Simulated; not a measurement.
# GdScOs3: a trial structure relaxed

The task: take a trial cell of GdScOs3 to zero force and stress.

Computed with an electronic-structure code (DFT PBE, scalar-relativistic, plane waves, PAW, unless a step's input says otherwise).

### Step 1. The starting structure

It takes space group Pm-3m (No. 221, cubic). Conventional cell: a = 4.270 Å, b = 4.270 Å, c = 4.270 Å, α = 90.00°, β = 90.00°, γ = 90.00°. Gd (site symmetry m-3m) is surrounded by 12 Os at 3.02 Å. Sc (site symmetry m-3m) is surrounded by 6 Os at 2.14 Å. Around Os (site symmetry 4/mmm) lie 2 Sc at 2.14 Å.

Coordinates:

```
CELL_PARAMETERS angstrom
4.27048 0.00000 0.00000
0.00000 4.27048 0.00000
0.00000 0.00000 4.27048
ATOMIC_POSITIONS crystal
Gd 0.50000 0.50000 0.50000
Sc 0.00000 0.00000 0.00000
Os 0.50000 0.00000 0.00000
Os 0.00000 0.50000 0.00000
Os 0.00000 0.00000 0.50000
```

A structure generator made this guess: species swapped into a database cell of RbCuBr3 (Pm-3m, No. 221), with Gd on the Rb sites, Sc on the Cu sites and Os on the Br sites. The dimensions are guesses.

### Step 2. Probe: one point on a coarse mesh

File input.yaml:

```yaml
crystal:
  lattice:
    - [4.27047665, 0.0, 0.0]
    - [0.0, 4.27047665, 0.0]
    - [0.0, 0.0, 4.27047665]
  atoms:
    - { symbol: Gd, position: [0.5, 0.5, 0.5], spin: 7.0 }
    - { symbol: Sc, position: [0.0, 0.0, 0.0] }
    - { symbol: Os, position: [0.5, 0.0, 0.0] }
    - { symbol: Os, position: [0.0, 0.5, 0.0] }
    - { symbol: Os, position: [0.0, 0.0, 0.5] }
basis:
  ecutwfc: 420
kpoints:
  mp_grid: { grid: [4, 4, 4] }
hamiltonian:
  xc: pbe
scf:
  occupations: { method: gaussian, width: 0.1 }
  lower_state_search: "off"
output:
  forces: true
  stress: true
  eigenvalues: true
  populations: true
magnetization:
  spin_polarized: true
```

The run is started by

```console
$ dft run input.yaml --threads 1 --pin off --max-ram 2560MiB --backend cpu --events-out ev --progress --plain --runs-dir out
```

Standard output, shortened:

```text
Warning: RAYON_NUM_THREADS=1 ignored (pool sized by the plan → 1); use --threads N
Gd: projections on atomic orbitals take those of the free atom [Kr 4d10] 4f7 5s2 5p6 5d1 6s2, of charge +0.00 (hamiltonian.pseudopotentials.projection_atoms); the dataset's partial waves leave at most 2.5e-4 of an orbital's norm unspanned inside its sphere
[...]
Pseudopotentials: kind: paw
Pseudopotential: Gd, paw, valence charge 18, recommended cutoff 420 eV (normal), Gd.paw
Pseudopotential: Sc, paw, valence charge 11, recommended cutoff 420 eV (normal), Sc.paw
Pseudopotential: Os, paw, valence charge 16, recommended cutoff 420 eV (normal), Os.paw
Functional definition: PBE
[...]
Crystal: 5 atoms, lattice volume = 77.881 Å³
Basis set: ecut = 420 eV, 1503 PW (Γ), exchange–correlation on 60×60×60 points (8 copies of the dense FFT grid, shifted against one another)
Bands: 51, of which v1, the nominal top of the filled ones, is band 39 counted from 1 (38 counted from 0)
Symmetry: 48 space group operations
Space group: Pm-3m (ITA 221), of the structure as read, at distance tolerance 4.3e-5 Å
Magnetic group: BNS 221.92 (UNI 1594), of the structure as read, at distance tolerance 4.3e-5 Å
k-points: 10 of 64
[...]
Starting moments: Σ|m| = 7 μB on 1 of 5 sites
[...]
SCF converged after 14 iterations
Magnetization: 6.9134 μB (41.9567 up, 35.0433 down)
Absolute magnetization: 7.1427 μB (∫|ρ↑−ρ↓|, with the PAW one-centre terms)
Spin contamination: 0.1802 ħ² per cell (⟨S²⟩ above its minimum at these occupations)
Per-site moments (μB) at R_I (Å): [(6.932300621939294, 1.2456192367219467), (-0.0015833856294551769, 0.8807858090625), (-0.028523832440376137, 0.8807858090625), (-0.028523832440375256, 0.8807858090625), (-0.028523832440376228, 0.8807858090625)]
Free energy (F): -45611.353630 eV
[...]
E sigma→0 (E₀):  -45611.340889 eV
Entropy (-TS):   -0.025482 eV (-5.096 meV/atom)
Fermi energy:    21.581505 eV
[...]
--- Forces (eV/Å), atoms counted from 1 ---
  atom   1  Gd     0.00000000    -0.00000000     0.00000000
  atom   2  Sc     0.00000000    -0.00000000    -0.00000000
  atom   3  Os     0.00000000    -0.00000000    -0.00000000
  atom   4  Os     0.00000000    -0.00000000    -0.00000000
  atom   5  Os     0.00000000     0.00000000    -0.00000000
[...]
--- Stress (GPa, compression-positive) ---
       57.252297       0.000000       0.000000
        0.000000      57.252297       0.000000
        0.000000       0.000000      57.252297
  P = ⅓ Tr σ = 57.2523 GPa (572.523 kbar)
--- Band table (eV; the first three rows and the last of 20) ---
[...]
--- Löwdin populations: 5 sites ---
  site symbol       q [e]    m [muB]
     0     Gd     18.1532     7.0332
     1     Sc     11.5643    -0.0041
     2     Os     15.6518    -0.0391
     3     Os     15.6518    -0.0391
     4     Os     15.6518    -0.0391
  spilling = 0.004246 (of n_electrons = 77.000000)
```

It took 13 s on 1 thread of Intel Xeon Platinum 8259CL at 2.50GHz (Skylake/Cascade Lake), shared host; peak memory 0.48 GiB.

Site by site:

```
atom  moment in the atom's sphere (μB)  Löwdin electrons
 Gd1                              6.93             18.15
 Sc2                              0.00             11.56
 Os3                             -0.03             15.65
 Os4                             -0.03             15.65
 Os5                             -0.03             15.65
```

The Löwdin counts miss 0.33 of the 77 electrons, which the atomic orbitals do not span, so they are no charges.

The probe gives pressure 57.3 GPa, largest force 0.00 eV/Å, gap on this mesh none (metal). A guess like this is first relaxed loosely on the coarse mesh.

### Step 3. Coarse relaxation

input.yaml: that of step 2 with these lines changed.

```diff
@@ -27 +27,6 @@
   spin_polarized: true
+relax:
+  adjacent_minimum: "off"
+  f_tol: 0.04
+  max_steps: 70
+  cell: { stress_tol: 0.4 }
```

The run is started by

```console
$ dft run input.yaml --threads 1 --pin off --max-ram 2560MiB --backend cpu --events-out ev --progress --plain --runs-dir out
```

Standard output:

```text
Warning: RAYON_NUM_THREADS=1 ignored (pool sized by the plan → 1); use --threads N
Gd: projections on atomic orbitals take those of the free atom [Kr 4d10] 4f7 5s2 5p6 5d1 6s2, of charge +0.00 (hamiltonian.pseudopotentials.projection_atoms); the dataset's partial waves leave at most 2.5e-4 of an orbital's norm unspanned inside its sphere
Engine: dft, x86_64-unknown-linux-gnu
[... 5 set-up lines as earlier in the session ...]
  parameter kappa = 0.804
  parameter beta = 0.06672455060314922
  exchange = pbe_x(kappa = kappa, mu = beta*pi^2/3)
  correlation = pbe_c(beta = beta)
Crystal: 5 atoms, lattice volume = 77.881 Å³
Basis set: ecut = 420 eV, 1503 PW (Γ), exchange–correlation on 60×60×60 points (8 copies of the dense FFT grid, shifted against one another)
Bands: 51, of which v1, the nominal top of the filled ones, is band 39 counted from 1 (38 counted from 0)
[... 2 set-up lines as earlier in the session ...]
Magnetic group: BNS 221.92 (UNI 1594), of the structure as read, at distance tolerance 4.3e-5 Å
k-points: 10 of 64
Non-local potential: Gd, projectors of the file, l = 0: 3, l = 1: 2, l = 2: 2, l = 3: 3
Non-local potential: Sc, projectors of the file, l = 0: 3, l = 1: 2, l = 2: 3, l = 3: 1
Non-local potential: Os, projectors of the file, l = 0: 3, l = 1: 2, l = 2: 2, l = 3: 1
PAW form: soft (Blöchl's): semilocal exchange-correlation on the pseudo side does not see the compensation charge
PAW one-centre angular grid: Gd, 590 points (default); XC on 64 Gauss nodes
PAW one-centre angular grid: Sc, 590 points (default); XC on 64 Gauss nodes
PAW one-centre angular grid: Os, 590 points (default); XC on 64 Gauss nodes
Initial density: superposition of atomic densities (chi_scale 0.1, normalization cell, long waves kept (reshape's long-wave potential 0.00 eV rms))
Starting moments: Σ|m| = 7 μB on 1 of 5 sites
Initial wavefunctions: pseudopotential atomic-orbital guess
Functional: x = pbe(κ = 0.804, μ = 0.2195149727645171), c = pbe(β = 0.06672455060314922)
SCF iter   1: F=—  HF=-45611.453435 eV  |F-HF|=—  |Δ(HF+E_count)|=         —  Δρ=1.91e-1 (↑1.53e-1 ↓1.91e-1)  dr2=1.75e1  dr2_m=1.89e1  M=6.861 μB ∫|m|=7.450 μB  β_m=1.00  ethr=3.10e-3  ⟨swp⟩=5.3  Hψ=3336  notcnv=0  defer=1
preconditioner: auto → Kerker (q_TF=auto, 2.723 Å⁻¹)  [metal: Δε(μ)=0.007 eV  Ē_g=7.686 eV  σ=0.100 eV  W_gap=0.04  n_scr=26 (ndim 8)  ℏωp=27.6 eV  f_vac=0.000  D(μ)=7.16/eV (n_scr^D=80)]
spin=Collinear: Kerker preconditioning applied to the charge; magnetization (m = ρ↑ − ρ↓) channel mixes plain (no charge-response kernel on spin).
SCF iter   2: F=—  HF=-45605.876608 eV  |F-HF|=—  |Δ(HF+E_count)|=    5.58e0  Δρ=3.22e-2 (↑3.02e-2 ↓3.22e-2)  dr2=3.52e0  dr2_m=1.61e-1  M=6.670 μB ∫|m|=7.278 μB  β_m=0.30  ethr=3.10e-3  ⟨swp⟩=2.6  Hψ=1945  notcnv=0  defer=90
SCF iter   3: F=—  HF=-45608.692708 eV  |F-HF|=—  |Δ(HF+E_count)|=    2.82e0  Δρ=2.22e-2 (↑1.34e-2 ↓2.22e-2)  dr2=8.26e-1  dr2_m=1.13e-1  M=6.845 μB ∫|m|=7.307 μB  β_m=1.00  ethr=3.10e-3  ⟨swp⟩=2.7  Hψ=1707  notcnv=0  defer=82
SCF iter   4: F=—  HF=-45609.809562 eV  |F-HF|=—  |Δ(HF+E_count)|=    1.12e0  Δρ=9.58e-3 (↑9.47e-3 ↓9.58e-3)  dr2=4.38e-1  dr2_m=1.04e-3  M=6.858 μB ∫|m|=7.238 μB  β_m=0.30  ethr=1.07e-3  ⟨swp⟩=2.1  Hψ=1465  notcnv=0  defer=80
SCF iter   5: F=—  HF=-45610.581045 eV  |F-HF|=—  |Δ(HF+E_count)|=   7.71e-1  Δρ=3.11e-3 (↑3.11e-3 ↓2.56e-3)  dr2=1.46e-2  dr2_m=2.46e-3  M=6.875 μB ∫|m|=7.203 μB  β_m=1.00  ethr=5.69e-4  ⟨swp⟩=2.1  Hψ=1718  notcnv=0  defer=89
SCF iter   6: F=—  HF=-45610.956661 eV  |F-HF|=—  |Δ(HF+E_count)|=   3.76e-1  Δρ=1.80e-3 (↑1.59e-3 ↓1.80e-3)  dr2=4.55e-3  dr2_m=1.66e-4  M=6.885 μB ∫|m|=7.166 μB  β_m=0.30  ethr=1.90e-5  ⟨swp⟩=2.0  Hψ=1676  notcnv=0  defer=89
SCF iter   7: F=—  HF=-45611.155770 eV  |F-HF|=—  |Δ(HF+E_count)|=   1.99e-1  Δρ=1.39e-3 (↑6.60e-4 ↓1.39e-3)  dr2=2.19e-3  dr2_m=3.94e-4  M=6.883 μB ∫|m|=7.157 μB  β_m=0.30  ethr=5.91e-6  ⟨swp⟩=2.0  Hψ=1776  notcnv=0  defer=89
Mixer restart at iter 7: flushing history
spin-set hold released at iteration 7 (site moments contracting): the magnetisation degrees of freedom join the quasi-Newton model from the next iteration; the mixer history was flushed
SCF iter   8: F=—  HF=-45611.253798 eV  |F-HF|=—  |Δ(HF+E_count)|=   9.80e-2  Δρ=9.48e-4 (↑5.55e-4 ↓9.48e-4)  dr2=6.48e-4  dr2_m=2.54e-4  M=6.889 μB ∫|m|=7.156 μB  β_m=0.65  ethr=2.84e-6  ⟨swp⟩=2.0  Hψ=1554  notcnv=0  defer=89
SCF iter   9: F=—  HF=-45611.353938 eV  |F-HF|=—  |Δ(HF+E_count)|=   1.00e-1  Δρ=6.06e-4 (↑6.06e-4 ↓4.46e-4)  dr2=8.19e-4  dr2_m=3.35e-5  M=6.906 μB ∫|m|=7.152 μB  β_m=0.73  ethr=8.42e-7  ⟨swp⟩=3.0  Hψ=1790  notcnv=0  defer=89
SCF iter  10: F=—  HF=-45611.353944 eV  |F-HF|=—  |Δ(HF+E_count)|=   6.41e-6  Δρ=2.11e-4 (↑9.54e-5 ↓2.11e-4)  dr2=4.92e-5  dr2_m=5.77e-6  M=6.907 μB ∫|m|=7.146 μB  β_m=0.68  ethr=8.42e-7  ⟨swp⟩=2.0  Hψ=1542  notcnv=0  defer=89
SCF iter  11: F=—  HF=-45611.353838 eV  |F-HF|=—  |Δ(HF+E_count)|=   1.07e-4  Δρ=1.74e-4 (↑1.74e-4 ↓1.26e-4)  dr2=7.48e-5  dr2_m=2.76e-6  M=6.910 μB ∫|m|=7.146 μB  β_m=0.65  ethr=6.39e-8  ⟨swp⟩=2.2  Hψ=1592  notcnv=0  defer=89
SCF iter  12: F=—  HF=-45611.353631 eV  |F-HF|=—  |Δ(HF+E_count)|=   2.07e-4  Δρ=7.27e-5 (↑7.27e-5 ↓4.87e-5)  dr2=9.73e-6  dr2_m=1.21e-6  M=6.911 μB ∫|m|=7.144 μB  β_m=0.82  ethr=6.39e-8  ⟨swp⟩=2.0  Hψ=1359  notcnv=0  defer=89
SCF iter  13: F=—  HF=-45611.353630 eV  |F-HF|=—  |Δ(HF+E_count)|=   8.85e-7  Δρ=2.82e-5 (↑2.82e-5 ↓2.12e-5)  dr2=5.71e-7  dr2_m=3.50e-7  M=6.912 μB ∫|m|=7.143 μB  β_m=0.91  ethr=1.26e-8  ⟨swp⟩=2.0  Hψ=1438  notcnv=0  defer=89
SCF iter  14: F=-45611.353630 eV  HF=-45611.353630 eV  |F-HF|=2.01e-8  |Δ(HF+E_count)|=   2.79e-7  Δρ=1.34e-5 (↑8.48e-6 ↓1.34e-5)  dr2=7.11e-8  dr2_m=7.51e-8  M=6.913 μB ∫|m|=7.142 μB  ethr=1.30e-10  ⟨swp⟩=10.2  Hψ=5226  notcnv=0
SCF 1 converged in 14 iterations: F = -45611.353630 eV  dr2 = 7.11e-8
relax step   1: F+E_penalty+E_count = -45611.35363043 eV  Δ(F+E_penalty+E_count) = +0.000e0 eV  max|allowed force component| = 2.227e-29 eV/Å  Δτ_max = 0.0000 Å  P = +57.252 GPa  Ω = 77.881 Å³  (14 SCF iters, dr2 threshold 1.00e-7 eV, accepted)
[... from here on, the SCF cycles and remarks between the steps are left out ...]
relax step   2: F+E_penalty+E_count = -45614.10126494 eV  Δ(F+E_penalty+E_count) = -2.748e0 eV  max|allowed force component| = 2.083e-29 eV/Å  Δτ_max = 0.0000 Å  P = +20.572 GPa  Ω = 89.835 Å³  energy of the carried Pulay correction = -4.567e-3 eV  (10 SCF iters, dr2 threshold 5.00e-7 eV, accepted)
relax step   3: F+E_penalty+E_count = -45614.77507188 eV  Δ(F+E_penalty+E_count) = -6.738e-1 eV  max|allowed force component| = 9.345e-30 eV/Å  Δτ_max = 0.0000 Å  P = +6.045 GPa  Ω = 98.272 Å³  energy of the carried Pulay correction = -7.420e-3 eV  (10 SCF iters, dr2 threshold 5.00e-7 eV, accepted)
relax step   4: F+E_penalty+E_count = -45614.85611349 eV  Δ(F+E_penalty+E_count) = -8.104e-2 eV  max|allowed force component| = 5.318e-30 eV/Å  Δτ_max = 0.0000 Å  P = -0.777 GPa  Ω = 103.515 Å³  energy of the carried Pulay correction = -9.061e-3 eV  (9 SCF iters, dr2 threshold 5.00e-7 eV, accepted)
relax step   5: F+E_penalty+E_count = -45614.85789582 eV  Δ(F+E_penalty+E_count) = -1.782e-3 eV  max|allowed force component| = 1.199e-28 eV/Å  Δτ_max = 0.0000 Å  P = +0.015 GPa  Ω = 102.853 Å³  energy of the carried Pulay correction = -8.859e-3 eV  (7 SCF iters, dr2 threshold 5.00e-7 eV, accepted)
relax step   6: F+E_penalty+E_count = -45614.89962220 eV  Δ(F+E_penalty+E_count) = -4.173e-2 eV  max|allowed force component| = 1.022e-28 eV/Å  Δτ_max = 0.0000 Å  P = +0.925 GPa  Ω = 102.853 Å³  stress off target by 9.25e-1 GPa  SCF on the basis re-selected at this cell (its energy is not comparable with the rows above)  (8 SCF iters)
relax step   7: F+E_penalty+E_count = -45614.90184979 eV  Δ(F+E_penalty+E_count) = -2.228e-3 eV  max|allowed force component| = 2.693e-29 eV/Å  Δτ_max = 0.0000 Å  P = +0.102 GPa  Ω = 103.622 Å³  energy of the carried Pulay correction = -2.271e-4 eV  (6 SCF iters, dr2 threshold 5.00e-7 eV, accepted)
relax step   8: F+E_penalty+E_count = -45614.90205380 eV  Δ(F+E_penalty+E_count) = -2.040e-4 eV  max|allowed force component| = 1.446e-29 eV/Å  Δτ_max = 0.0000 Å  P = +0.098 GPa  Ω = 103.622 Å³  stress off target by 9.75e-2 GPa  SCF on the basis re-selected at this cell (its energy is not comparable with the rows above)  (5 SCF iters)
basis re-selected at this cell: Δ(F+E_penalty+E_count) = -2.040e-4 eV, ΔP = -0.005 GPa vs the last step (what re-selecting the basis moved, of the pressure what is left beyond the Pulay correction that the steps carried, after the strain that the cell walked since its last selection, with what the two solves' SCF thresholds leave and, on support functions, any second-order correction that the steps lacked; it is no measure of the basis error at this ecutwfc). This SCF's stress stands 9.75e-2 GPa from its target on what of the cell is left free (relax.cell.stress_tol is 4.00e-1 GPa) and its largest allowed force component is 1.45e-29 eV/Å (relax.f_tol is 4.00e-2 eV/Å): within both
SCF converged after 5 iterations
Magnetization: 6.4622 μB (41.7311 up, 35.2689 down)
Absolute magnetization: 7.6853 μB (∫|ρ↑−ρ↓|, with the PAW one-centre terms)
Spin contamination: 0.6156 ħ² per cell (⟨S²⟩ above its minimum at these occupations)
Per-site moments (μB) at R_I (Å): [(6.985372665548739, 1.3700197042961013), (0.0013688127733160773, 0.9687502232669617), (-0.1582355475112218, 0.9687502232669617), (-0.15823554751122185, 0.9687502232669617), (-0.15823554751122237, 0.9687502232669617)]
Free energy (F): -45614.902054 eV
Harris-Foulkes:  -45614.902054 eV  (|F-HF|=3.64e-10)
Internal energy: -45614.863488 eV  (E = F + TS)
E sigma→0 (E₀):  -45614.882771 eV
Entropy (-TS):   -0.038566 eV (-7.713 meV/atom)
Fermi energy:    15.226175 eV
--- Per-component energies (eV) ---
  E_band       = -681.503223
  E_kinetic    = 2364.427570
  E_local      = -6547.148421  (includes V_loc(G=0)·N_el)
  E_nonlocal   = 372.417436
  E_hartree    = 2606.687836
  E_xc         = -1134.593610
  E_vxc        = -1229.715017  (∫ρ·V_xc dr)
  E_paw        = -34444.494771  (= ΣΔE_a)
  E_vpaw       = -854.859803  (= ΣTr[D̂ρ^β])
  E_aug_tail   = -0.000205  (compensation charges beyond the density's cutoff)
  E_ewald      = -8832.159323
  E_smearing   = -0.038566  (= −TS)
  E_closure    = -0.000000  (closes the sum)
  Σ components = -45614.902054   (vs F -45614.902054, Δ=0.00e0)
--- Forces (eV/Å), atoms counted from 1 ---
  atom   1  Gd     0.00000000     0.00000000     0.00000000
  atom   2  Sc     0.00000000    -0.00000000     0.00000000
  atom   3  Os     0.00000000    -0.00000000    -0.00000000
  atom   4  Os     0.00000000    -0.00000000     0.00000000
  atom   5  Os     0.00000000    -0.00000000     0.00000000
  max |Σ_I F_I| component: 2.29e-29 eV/Å
--- Stress (GPa, compression-positive) ---
        0.097519       0.000000       0.000000
       -0.000000       0.097519      -0.000000
        0.000000      -0.000000       0.097519
  P = ⅓ Tr σ = 0.0975 GPa (0.975 kbar)
--- Band table (eV; the first three rows and the last of 20) ---
  k-point 0 ↑: bands = ["-69.8192", "-69.8134", "-69.8134", "-31.6247", "-29.5327", "-29.5327", "-29.5327", "-29.1808", "-29.1808", "-29.1808", "-29.1754", "-29.1754", "-29.1754", "-29.1115", "-10.4329", "-10.4329", "-10.4329", "-6.4667", "-6.4667", "-6.4667", "9.0693", "11.3353", "11.3353", "11.3353", "11.3741", "11.3743", "11.3743", "11.3743", "11.3787", "11.3787", "11.3787", "11.9993", "11.9993", "12.7412", "12.7412", "12.7618", "14.4299", "14.4299", "14.4299", "16.3117", "16.3117", "16.3117", "16.4462", "17.5208", "17.5208", "17.5208", "17.5736", "17.5736", "20.4719", "20.4719", "20.4719"]
[... 3 lines left out ...]
--- Relaxed structure (6 steps of the walk, 6 accepted, 2 SCFs on fresh bases) ---
  F+E_penalty+E_count = -45614.90205380 eV   max|allowed force component| = 1.446e-29 eV/Å   (the final SCF, on the basis selected at the relaxed cell)
  cell:  # Å, volume = 103.6224 Å³
    - [4.696970779476178, 3.0333396624098965e-33, -2.0864241064195053e-33]
    - [5.0876649364229476e-33, 4.696970779476178, 5.135813185032629e-34]
    - [-3.1135867434260315e-33, 5.135813185032629e-34, 4.696970779476178]
  atoms:
    - { symbol: Gd, position: [0.5, 0.5, 0.5] }
    - { symbol: Sc, position: [-3.171003152985892e-36, 3.8169482395797985e-38, -7.046673672736478e-38] }
    - { symbol: Os, position: [0.5, -7.105395954016423e-37, -5.108838412913779e-37] }
    - { symbol: Os, position: [4.345448765224906e-36, 0.5, -4.1105596405772646e-38] }
    - { symbol: Os, position: [1.0570010510251555e-36, -4.99139384781627e-38, 0.5] }
--- Löwdin populations: 5 sites ---
  site symbol       q [e]    m [muB]
     0     Gd     17.8224     7.0776
     1     Sc     11.1776     0.0219
     2     Os     15.8602    -0.2188
     3     Os     15.8602    -0.2188
     4     Os     15.8602    -0.2188
  spilling = 0.005446 (of n_electrons = 77.000000)
```

Wall time 93 s (1 thread of Intel Xeon Platinum 8259CL at 2.50GHz (Skylake/Cascade Lake), shared host); peak memory 0.54 GiB.

The steps of the relaxation:

| step | E - E(step 1) (eV/cell) | largest force component (eV/Å) | pressure (GPa) | volume (Å³) |
| --- | --- | --- | --- | --- |
| 1 | 0.0000 | 0.0000 | 57.25 | 77.88 |
| 2 | -2.7476 | 0.0000 | 20.57 | 89.83 |
| 3 | -3.4214 | 0.0000 | 6.05 | 98.27 |
| 4 | -3.5025 | 0.0000 | -0.78 | 103.51 |
| 5 | -3.5043 | 0.0000 | 0.02 | 102.85 |
| 6 | -3.5460 | 0.0000 | 0.93 | 102.85 |
| 7 | -3.5482 | 0.0000 | 0.10 | 103.62 |
| 8 | -3.5484 | 0.0000 | 0.10 | 103.62 |

Step 1 is the start. Steps 6, 8 each repeat the geometry before them on a plane-wave basis chosen anew, so the energy can jump there without any move.

|  | before | after | change |
| --- | --- | --- | --- |
| a (Å) | 4.270 | 4.697 | +10.0 % |
| b (Å) | 4.270 | 4.697 | +10.0 % |
| c (Å) | 4.270 | 4.697 | +10.0 % |
| volume (Å³/atom) | 15.58 | 20.72 | +33.1 % |
| shortest distance (Å) | 2.135 | 2.348 | +10.0 % |
| space group (0.01 Å) | Pm-3m | Pm-3m | same |

The run keeps the 48 symmetry operations of the start, so it could not have lowered the symmetry.

Site by site:

```
atom  moment in the atom's sphere (μB)  Löwdin electrons
 Gd1                              6.99             17.82
 Sc2                              0.00             11.18
 Os3                             -0.16             15.86
 Os4                             -0.16             15.86
 Os5                             -0.16             15.86
```

The Löwdin counts miss 0.42 of the 77 electrons, which the atomic orbitals do not span, so they are no charges.

(Part 1 of 2 ends here.)
